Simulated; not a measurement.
**GaAsH3 (doublet): inputs that go wrong at a displaced geometry (v2)**

3 inputs are run for GaAsH3 (doublet) as typed; the log has to tell whether the result can be used and what must change.

The runs use an electronic-structure code, Gaussian basis; the settings change from run to run.

28 further runs of the same task are left out: 14 that didn't finish, 14 set aside as unsound or not needed.

## Step 1: What is computed

The geometry is a PBE0/def2-TZVP stationary point (not a proven minimum) with its atoms shifted at random (size 0.100 Å). No spin-orbit coupling is included. 

5 atoms, charge 0, spin multiplicity 2.

Atoms are counted from 1 here; the program's logs count them from 0.

Bond lengths: Ga1–As2 2.450 Å, Ga1–H3 1.626 Å, As2–H4 1.442 Å, As2–H5 1.415 Å. Angles: As2–Ga1–H3 116.9°, Ga1–As2–H4 91.8°, Ga1–As2–H5 100.1°, H4–As2–H5 99.1°.

## Step 2: Input 1

File in.yaml:

```yaml
crystal:
  periodic: [false, false, false]
  atoms:
    - {symbol: Ga, position_ang: [0.065105, 0.050208, 1.271004]}
    - {symbol: As, position_ang: [-0.036104, -0.032205, -1.175718]}
    - {symbol: H, position_ang: [0.056069, -1.373540, 2.055446]}
    - {symbol: H, position_ang: [-1.187222, -0.900787, -1.144935]}
    - {symbol: H, position_ang: [-0.688770, 1.195076, -1.437876]}
basis:
  gaussian: {orbitals: STO-3G}
magnetization: {spin_polarized: false, initial_magnetization: 1}
correlation: {method: sc_nevpt2, electrons: outside_noble_gas, active_space: {window: {electrons: 1, orbitals: 2}}}
accuracy: high
output: {forces: true}
```

On the command line:

```
$ dft run in.yaml --threads 1 --pin off --events-out ev --progress --plain --max-ram 2393MiB
```

The log of the run:

```text
Functional definition: HF
  name "HF"
  cite "Fock, Z. Phys. 61, 126 (1930) doi:10.1007/BF01340294"
  parent pbe
  exchange = exact_x
  correlation = 0
530 factors; integrals over basis functions are off by at most 2.4e-8 eV
mean field evaluation 1: about -111888.3693 eV, gradient 9.5e0 eV
mean field evaluation 2: about -111888.4020 eV, gradient 9.5e0 eV
mean field evaluation 4: about -111890.5159 eV, gradient 5.5e0 eV
mean field evaluation 8: about -111890.5236 eV, gradient 5.5e0 eV
mean field evaluation 16: about -111893.1592 eV, gradient 4.3e-2 eV
mean field evaluation 32: about -111893.1587 eV, gradient 7.3e-2 eV
mean field evaluation 64: about -111890.4810 eV, gradient 5.5e0 eV
mean field -111893.15919075 eV, -4111.9977563528 hartree, gradient 5.4e-8 eV, S^2 0.750000; 9 other end points of the search recorded, 0 dependent functions left out
reference -111893.15919075 eV, -4111.9977563528 hartree; 34, 33 occupied and 5, 6 virtual orbitals, 530 factors
state -111893.15919075 eV, -4111.9977563528 hartree
state -111893.15919075 eV, -4111.9977563528 hartree; corrected -111894.61572173 eV, -4112.0512828790 hartree
WARN: 1 active orbitals are nearly empty or full. The corrections depend on them more than the energy does, and are more stable in an active space without them
the calculation of the forces begins
Error: an active orbital is full or empty, and SC-NEVPT2 has no forces then: leave it out of the active space
```

Wall time 11 s (1 thread of Intel Xeon at 2.50GHz, shared host).

Diagnosis: The run stopped with an error. It says: «an active orbital is full or empty, and SC-NEVPT2 has no forces then: leave it out of the active space». Cure: drop the forces, or choose an active space whose orbitals are all partly filled.

## Step 3: Input 2

File in.yaml:

```yaml
crystal:
  periodic: [false, false, false]
  atoms:
    - {symbol: Ga, position_ang: [0.065105, 0.050208, 1.271004]}
    - {symbol: As, position_ang: [-0.036104, -0.032205, -1.175718]}
    - {symbol: H, position_ang: [0.056069, -1.373540, 2.055446]}
    - {symbol: H, position_ang: [-1.187222, -0.900787, -1.144935]}
    - {symbol: H, position_ang: [-0.688770, 1.195076, -1.437876]}
basis:
  gaussian: {orbitals: STO-3G}
magnetization: {spin_polarized: false, initial_magnetization: 1}
correlation: {active_space: {ras: {orbitals: [33, 1, 5], electrons: 64, max_holes: 2, max_particles: 2}, fixed_orbitals: true}}
```

Same command.

The log of the run:

```text
Functional definition: HF
  name "HF"
  cite "Fock, Z. Phys. 61, 126 (1930) doi:10.1007/BF01340294"
  parent pbe
  exchange = exact_x
  correlation = 0
394 factors; integrals over basis functions are off by at most 5.8e-5 eV
mean field evaluation 1: about -111888.3958 eV, gradient 9.5e0 eV
mean field evaluation 2: about -111888.4025 eV, gradient 9.5e0 eV
mean field evaluation 4: about -111890.5158 eV, gradient 5.5e0 eV
mean field evaluation 8: about -111890.5218 eV, gradient 5.5e0 eV
mean field evaluation 16: about -111893.1590 eV, gradient 2.2e-3 eV
mean field evaluation 32: about -111893.0618 eV, gradient 5.9e-1 eV
mean field evaluation 64: about -111889.3137 eV, gradient 9.7e0 eV
mean field -111893.15905043 eV, -4111.9977511960 hartree, gradient 1.8e-6 eV, S^2 0.750000; 9 other end points of the search recorded, 0 dependent functions left out
reference -111893.15905043 eV, -4111.9977511960 hartree; 34, 33 occupied and 5, 6 virtual orbitals, 394 factors
Error: 64 electrons in 39 orbitals form no window around the highest filled level of the reference
```

It took 9.5 s on 1 thread of Intel Xeon at 2.50GHz, shared host.

What is wrong: The run stopped with an error. The electron count of the restricted space is wrong. Fix: count the correlated electrons again.

## Step 4: Input 3

File in.yaml:

```yaml
crystal:
  periodic: [false, false, false]
  atoms:
    - {symbol: Ga, position_ang: [0.065105, 0.050208, 1.271004]}
    - {symbol: As, position_ang: [-0.036104, -0.032205, -1.175718]}
    - {symbol: H, position_ang: [0.056069, -1.373540, 2.055446]}
    - {symbol: H, position_ang: [-1.187222, -0.900787, -1.144935]}
    - {symbol: H, position_ang: [-0.688770, 1.195076, -1.437876]}
basis:
  gaussian: {orbitals: cc-pVDZ}
magnetization: {spin_polarized: false, initial_magnetization: 1}
correlation: {method: fic_mrcisd_q, electrons: outside_noble_gas, active_space: {window: {electrons: 2, orbitals: 200}}}
accuracy: high
```

Launched as before.

The log of the run:

```text
Functional definition: HF
  name "HF"
  cite "Fock, Z. Phys. 61, 126 (1930) doi:10.1007/BF01340294"
  parent pbe
  exchange = exact_x
  correlation = 0
1502 factors; integrals over basis functions are off by at most 4.5e-9 eV
mean field evaluation 1: about -113173.8411 eV, gradient 1.0e1 eV
mean field evaluation 2: about -113173.8514 eV, gradient 1.0e1 eV
mean field evaluation 4: about -113174.7763 eV, gradient 1.6e0 eV
mean field evaluation 8: about -113174.8062 eV, gradient 1.8e-4 eV
mean field -113174.80624810 eV, -4159.0974169786 hartree, gradient 2.9e-8 eV, S^2 0.750000; 0 other end points of the search recorded, 0 dependent functions left out
reference -113174.80624810 eV, -4159.0974169786 hartree; 34, 33 occupied and 35, 36 virtual orbitals, 1502 factors
Error: 2 electrons in 200 orbitals form no window around the highest filled level of the reference
```

It took 10 s on 1 thread of Intel Xeon at 2.50GHz, shared host.

**Diagnosis.** The run stopped with an error. The active window can't be built from these electrons and orbitals. Cure: choose counts that fit the spin, the electrons and the basis.

## Step 5: How the runs ended

```
input                    level                ended                                                                                                   cause   time
    1       NEVPT2(1,2)/STO-3G  stopped by an error  an active orbital is full or empty, and SC-NEVPT2 has no forces then: leave it out of the active space   11 s
    2              CISD/STO-3G  stopped by an error                                                     the electron count of the restricted space is wrong  9.5 s
    3  MRCISD+Q(2,200)/cc-pVDZ  stopped by an error                                      the active window can't be built from these electrons and orbitals   10 s
```

3 stopped by an error.
